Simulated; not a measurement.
# BH4NOSe: single points with varied inputs

Aim: run BH4NOSe under a spread of inputs, and see what each costs and gives.

Program: an electronic-structure code, Gaussian basis. Level of theory: the settings change from run to run. These are calculated values, not measurements.

### Step 1. The relaxed structure

The structure was relaxed beforehand with PBE0-D4 in a triple-zeta def2 set.

SMILES `NB(O)[SeH]`, 8 atoms, charge 0, spin multiplicity 1.

Atoms are counted from 1 here; the program's logs count them from 0.

Bond lengths: N1–B2 1.404 Å, N1–H5 1.006 Å, N1–H6 1.003 Å, B2–O3 1.366 Å, B2–Se4 1.975 Å, O3–H7 0.959 Å, Se4–H8 1.467 Å. Angles: B2–N1–H5 123.3°, B2–N1–H6 123.1°, H5–N1–H6 113.6°, N1–B2–O3 124.1°, N1–B2–Se4 122.4°, O3–B2–Se4 113.5°, B2–O3–H7 114.5°, B2–Se4–H8 95.3°.

### Step 2. B2PLYP/aug-pcseg-2

The input, in.yaml:

```yaml
crystal:
  periodic: [false, false, false]
  atoms:
    - {symbol: N, position_ang: [-0.409509, 0.897716, 0.044725]}
    - {symbol: B, position_ang: [0.358981, -0.275079, -0.032935]}
    - {symbol: O, position_ang: [1.723570, -0.293516, -0.099006]}
    - {symbol: Se, position_ang: [-0.454654, -2.074353, -0.056574]}
    - {symbol: H, position_ang: [-0.009537, 1.820335, 0.057322]}
    - {symbol: H, position_ang: [-1.411241, 0.893308, 0.092859]}
    - {symbol: H, position_ang: [2.134850, 0.573193, -0.088257]}
    - {symbol: H, position_ang: [-1.840260, -1.598605, 0.026066]}
basis:
  gaussian: {orbitals: aug-pcseg-2}
hamiltonian: {xc: {name: B2PLYP}}
```

Command:

```
> dft run in.yaml --threads 2 --pin off --events-out ev --progress --plain --max-ram 4352MiB
```

The program printed:

```text
Functional definition: B2PLYP
  name "B2PLYP"
  cite "Grimme, J. Chem. Phys. 124, 034108 (2006) doi:10.1063/1.2148954"
  cite "Becke, Phys. Rev. A 38, 3098 (1988) doi:10.1103/PhysRevA.38.3098"
  cite "Lee, Yang & Parr, Phys. Rev. B 37, 785 (1988) doi:10.1103/PhysRevB.37.785"
  parameter a = 0.53
  parameter c = 0.27
  exchange = (1 - a)*b88_x + a*exact_x
  correlation = (1 - c)*lyp_c + c*(mp2_os + mp2_ss)
1789 factors; integrals over basis functions are off by at most 1.1e-3 eV
mean field evaluation 1: about -69606.0854 eV, gradient 6.4e1 eV
mean field evaluation 2: about -69606.1539 eV, gradient 6.4e1 eV
mean field evaluation 4: about -69613.4006 eV, gradient 3.7e0 eV
mean field evaluation 8: about -69613.4367 eV, gradient 3.4e-1 eV
mean field evaluation 16: about -69613.4370 eV, gradient 1.3e-4 eV
mean field -69613.43699845 eV, -2558.2466240107 hartree, gradient 6.0e-6 eV, S^2 0.000000; 0 other end points of the search recorded, 0 dependent functions left out
12 core orbitals not correlated: weight in the atoms' cores, before any rotation towards them, 1.000 or more for the frozen orbitals, at most 0.000 for the correlated occupied ones
reference -69613.43717960 eV, -2558.2466306680 hartree; 17, 17 occupied and 260, 260 virtual orbitals, 1789 factors
second order -25.46457315 eV of doubles, -0.00000000 eV of singles
Total energy: -69620.31261435 eV, -2558.4992982347 hartree
```

Wall time 11 s (2 threads of INTEL XEON PLATINUM 8581C at 2.30GHz, shared host); peak memory 1.1 GiB.

### Step 3. wB97X-V/def2-mTZVPP

Options: atoms shaken by 0.03 Å.

The input, in.yaml:

```yaml
crystal:
  periodic: [false, false, false]
  atoms:
    - {symbol: N, position_ang: [-0.383627, 0.936371, 0.075896]}
    - {symbol: B, position_ang: [0.370385, -0.253717, -0.002720]}
    - {symbol: O, position_ang: [1.715655, -0.298417, -0.131472]}
    - {symbol: Se, position_ang: [-0.463443, -2.028360, -0.074834]}
    - {symbol: H, position_ang: [0.020251, 1.815441, 0.069660]}
    - {symbol: H, position_ang: [-1.426986, 0.868852, 0.052994]}
    - {symbol: H, position_ang: [2.049095, 0.591668, -0.085512]}
    - {symbol: H, position_ang: [-1.802030, -1.608380, 0.060249]}
basis:
  gaussian: {orbitals: def2-mTZVPP}
hamiltonian: {xc: {name: wB97X-V}}
```

Launched as before.

The program printed:

```text
Functional definition: wB97X-V
  name "wB97X-V"
  cite "Mardirossian & Head-Gordon, Phys. Chem. Chem. Phys. 16, 9904 (2014) doi:10.1039/C3CP54374A"
  cite "Becke, J. Chem. Phys. 107, 8554 (1997) doi:10.1063/1.475007"
  cite "Vydrov & Van Voorhis, J. Chem. Phys. 133, 244103 (2010) doi:10.1063/1.3521275"
  parameter omega = 0.3/bohr
  parameter cx = 0.167
  parameter cx1 = 0.603
  parameter cx2 = 1.194
  parameter css0 = 0.556
  parameter css1 = -0.257
  parameter cos0 = 1.219
  parameter cos1 = -1.850
  parameter b = 6.0
  parameter c = 0.01
  exchange = spin_sum(e_x_unif_sr(omega)*poly(b97_u_x, 1 - cx, cx1, cx2)) + cx*exact_x_sr(omega) + exact_x_lr(omega)
  correlation = spin_sum(e_c_pw_same_spin*poly(b97_u_same, css0, css1))
      + integral(e_c_pw_opposite_spin*poly(b97_u_opposite, cos0, cos1)) + vv10(b, c)
1107 factors; their error is unknown
270 factors; integrals over basis functions are off by at most 9.3e-6 eV
mean field evaluation 1: about -69619.5769 eV, gradient 5.7e1 eV
mean field evaluation 2: about -69620.5402 eV, gradient 5.4e1 eV
mean field evaluation 4: about -69625.1956 eV, gradient 2.2e0 eV
mean field evaluation 8: about -69625.2058 eV, gradient 4.6e-2 eV
mean field evaluation 16: about -69625.3948 eV, gradient 2.0e-5 eV
mean field -69625.39479926 eV, -2558.6860650853 hartree, gradient 2.0e-5 eV, S^2 0.000000; 0 other end points of the search recorded, 0 dependent functions left out
reference -69625.39479773 eV, -2558.6860650291 hartree; 29, 29 occupied and 94, 94 virtual orbitals, 1107 factors
Total energy: -69625.39479773 eV, -2558.6860650291 hartree
```

Wall time 3.4 s (2 threads of INTEL XEON PLATINUM 8581C at 2.30GHz, shared host); peak memory 0.36 GiB.

### Step 4. BLYP/def2-SVP

Set apart from the defaults: density fitting with cc-pVTZ-jkfit.

The input, in.yaml:

```yaml
crystal:
  periodic: [false, false, false]
  atoms:
    - {symbol: N, position_ang: [-0.409509, 0.897716, 0.044725]}
    - {symbol: B, position_ang: [0.358981, -0.275079, -0.032935]}
    - {symbol: O, position_ang: [1.723570, -0.293516, -0.099006]}
    - {symbol: Se, position_ang: [-0.454654, -2.074353, -0.056574]}
    - {symbol: H, position_ang: [-0.009537, 1.820335, 0.057322]}
    - {symbol: H, position_ang: [-1.411241, 0.893308, 0.092859]}
    - {symbol: H, position_ang: [2.134850, 0.573193, -0.088257]}
    - {symbol: H, position_ang: [-1.840260, -1.598605, 0.026066]}
basis:
  gaussian: {orbitals: def2-SVP, fitting: {mean_field: cc-pVTZ-jkfit}}
hamiltonian: {xc: {name: BLYP}}
output: {forces: true}
```

The command is unchanged.

The program printed:

```text
Functional definition: BLYP
  name "BLYP"
  cite "Becke, Phys. Rev. A 38, 3098 (1988) doi:10.1103/PhysRevA.38.3098"
  cite "Lee, Yang & Parr, Phys. Rev. B 37, 785 (1988) doi:10.1103/PhysRevB.37.785"
  parameter beta = 0.0042
  parameter a = 0.04918
  parameter b = 0.132
  parameter c = 0.2533
  parameter d = 0.349
  exchange = b88_x(beta = beta)
  correlation = lyp_c(a = a, b = b, c = c, d = d)
564 factors; integrals over basis functions are off by at most 1.1e-1 eV
mean field evaluation 1: about -69607.8723 eV, gradient 7.9e1 eV
mean field evaluation 2: about -69524.9007 eV, gradient 1.7e2 eV
mean field evaluation 4: about -69619.0507 eV, gradient 1.7e1 eV
mean field evaluation 8: about -69619.6628 eV, gradient 1.4e-1 eV
mean field evaluation 16: about -69619.6626 eV, gradient 2.5e-5 eV
mean field -69619.66264649 eV, -2558.4754123561 hartree, gradient 2.5e-5 eV, S^2 0.000000; 0 other end points of the search recorded, 0 dependent functions left out
the calculation of the forces begins
reference -69619.66293828 eV, -2558.4754230793 hartree; 29, 29 occupied and 65, 65 virtual orbitals, 564 factors
Total energy: -69619.66293828 eV, -2558.4754230793 hartree
Atom 0 at    -0.409509     0.897716     0.044725 Å, force     0.048259    -0.146465    -0.007290 eV/Å
Atom 1 at     0.358981    -0.275079    -0.032935 Å, force     0.032512    -0.059239    -0.003698 eV/Å
Atom 2 at     1.723570    -0.293516    -0.099006 Å, force     0.243485    -0.706119    -0.036523 eV/Å
Atom 3 at    -0.454654    -2.074353    -0.056574 Å, force     0.220336    -0.626705    -0.032153 eV/Å
Atom 4 at    -0.009537     1.820335     0.057322 Å, force     0.264111     0.675152     0.010750 eV/Å
Atom 5 at    -1.411241     0.893308     0.092859 Å, force    -0.717694     0.050822     0.036210 eV/Å
Atom 6 at     2.134850     0.573193    -0.088257 Å, force     0.341219     0.678955     0.007469 eV/Å
Atom 7 at    -1.840260    -1.598605     0.026066 Å, force    -0.432227     0.133599     0.025235 eV/Å
Dipole moment:    -0.116038     0.795851     0.033313 e Å
```

It took 0.6 s on 2 threads of INTEL XEON PLATINUM 8581C at 2.30GHz, shared host.

Largest force 0.760 eV/Å, dipole 3.87 D.

### Step 5. B3LYP5/def2-TZVPP

in.yaml: that of step 4 with these lines changed.

```diff
@@ -12,4 +12,4 @@
 basis:
-  gaussian: {orbitals: def2-SVP, fitting: {mean_field: cc-pVTZ-jkfit}}
-hamiltonian: {xc: {name: BLYP}}
+  gaussian: {orbitals: def2-TZVPP}
+hamiltonian: {xc: {name: B3LYP5}}
 output: {forces: true}
```

Launched as before.

The program printed:

```text
Functional definition: B3LYP5
  name "B3LYP5"
  cite "Stephens, Devlin, Chabalowski & Frisch, J. Phys. Chem. 98, 11623 (1994) doi:10.1021/j100096a001"
  cite "Becke, Phys. Rev. A 38, 3098 (1988) doi:10.1103/PhysRevA.38.3098"
  cite "Lee, Yang & Parr, Phys. Rev. B 37, 785 (1988) doi:10.1103/PhysRevB.37.785"
  cite "Vosko, Wilk & Nusair, Can. J. Phys. 58, 1200 (1980) doi:10.1139/p80-159"
  parameter a0 = 0.2
  parameter ax = 0.72
  parameter ac = 0.81
  exchange = (1 - a0 - ax)*slater_x + ax*b88_x + a0*exact_x
  correlation = (1 - ac)*vwn5_c + ac*lyp_c
1120 factors; their error is unknown
mean field evaluation 1: about -69617.2949 eV, gradient 7.8e1 eV
mean field evaluation 2: about -69601.7434 eV, gradient 1.2e2 eV
mean field evaluation 4: about -69627.9500 eV, gradient 6.2e0 eV
mean field evaluation 8: about -69628.3530 eV, gradient 3.8e-1 eV
mean field evaluation 16: about -69628.3531 eV, gradient 5.8e-5 eV
mean field -69628.35312452 eV, -2558.7947815334 hartree, gradient 5.8e-5 eV, S^2 0.000000; 0 other end points of the search recorded, 0 dependent functions left out
the calculation of the forces begins
reference -69628.35335448 eV, -2558.7947899843 hartree; 29, 29 occupied and 168, 168 virtual orbitals, 1120 factors
Total energy: -69628.35335448 eV, -2558.7947899843 hartree
Atom 0 at    -0.409509     0.897716     0.044725 Å, force    -0.048168     0.077650     0.005076 eV/Å
Atom 1 at     0.358981    -0.275079    -0.032935 Å, force    -0.038505     0.036219     0.003036 eV/Å
Atom 2 at     1.723570    -0.293516    -0.099006 Å, force     0.155023     0.019287    -0.006777 eV/Å
Atom 3 at    -0.454654    -2.074353    -0.056574 Å, force    -0.040508    -0.232312    -0.006035 eV/Å
Atom 4 at    -0.009537     1.820335     0.057322 Å, force     0.001634     0.041526     0.001521 eV/Å
Atom 5 at    -1.411241     0.893308     0.092859 Å, force    -0.025314     0.026337     0.001968 eV/Å
Atom 6 at     2.134850     0.573193    -0.088257 Å, force     0.071980     0.031270    -0.002413 eV/Å
Atom 7 at    -1.840260    -1.598605     0.026066 Å, force    -0.076142     0.000023     0.003624 eV/Å
Dipole moment:    -0.130879     0.768520     0.033067 e Å
```

Wall time 2.6 s (2 threads of INTEL XEON PLATINUM 8581C at 2.30GHz, shared host); peak memory 0.45 GiB.

Largest force 0.236 eV/Å, dipole 3.75 D.

[end of part 1 of 2]

Hardware for the timed runs behind this: 2 threads of Intel Xeon Platinum 8581C. The machines were shared with other jobs. The program was a development build.
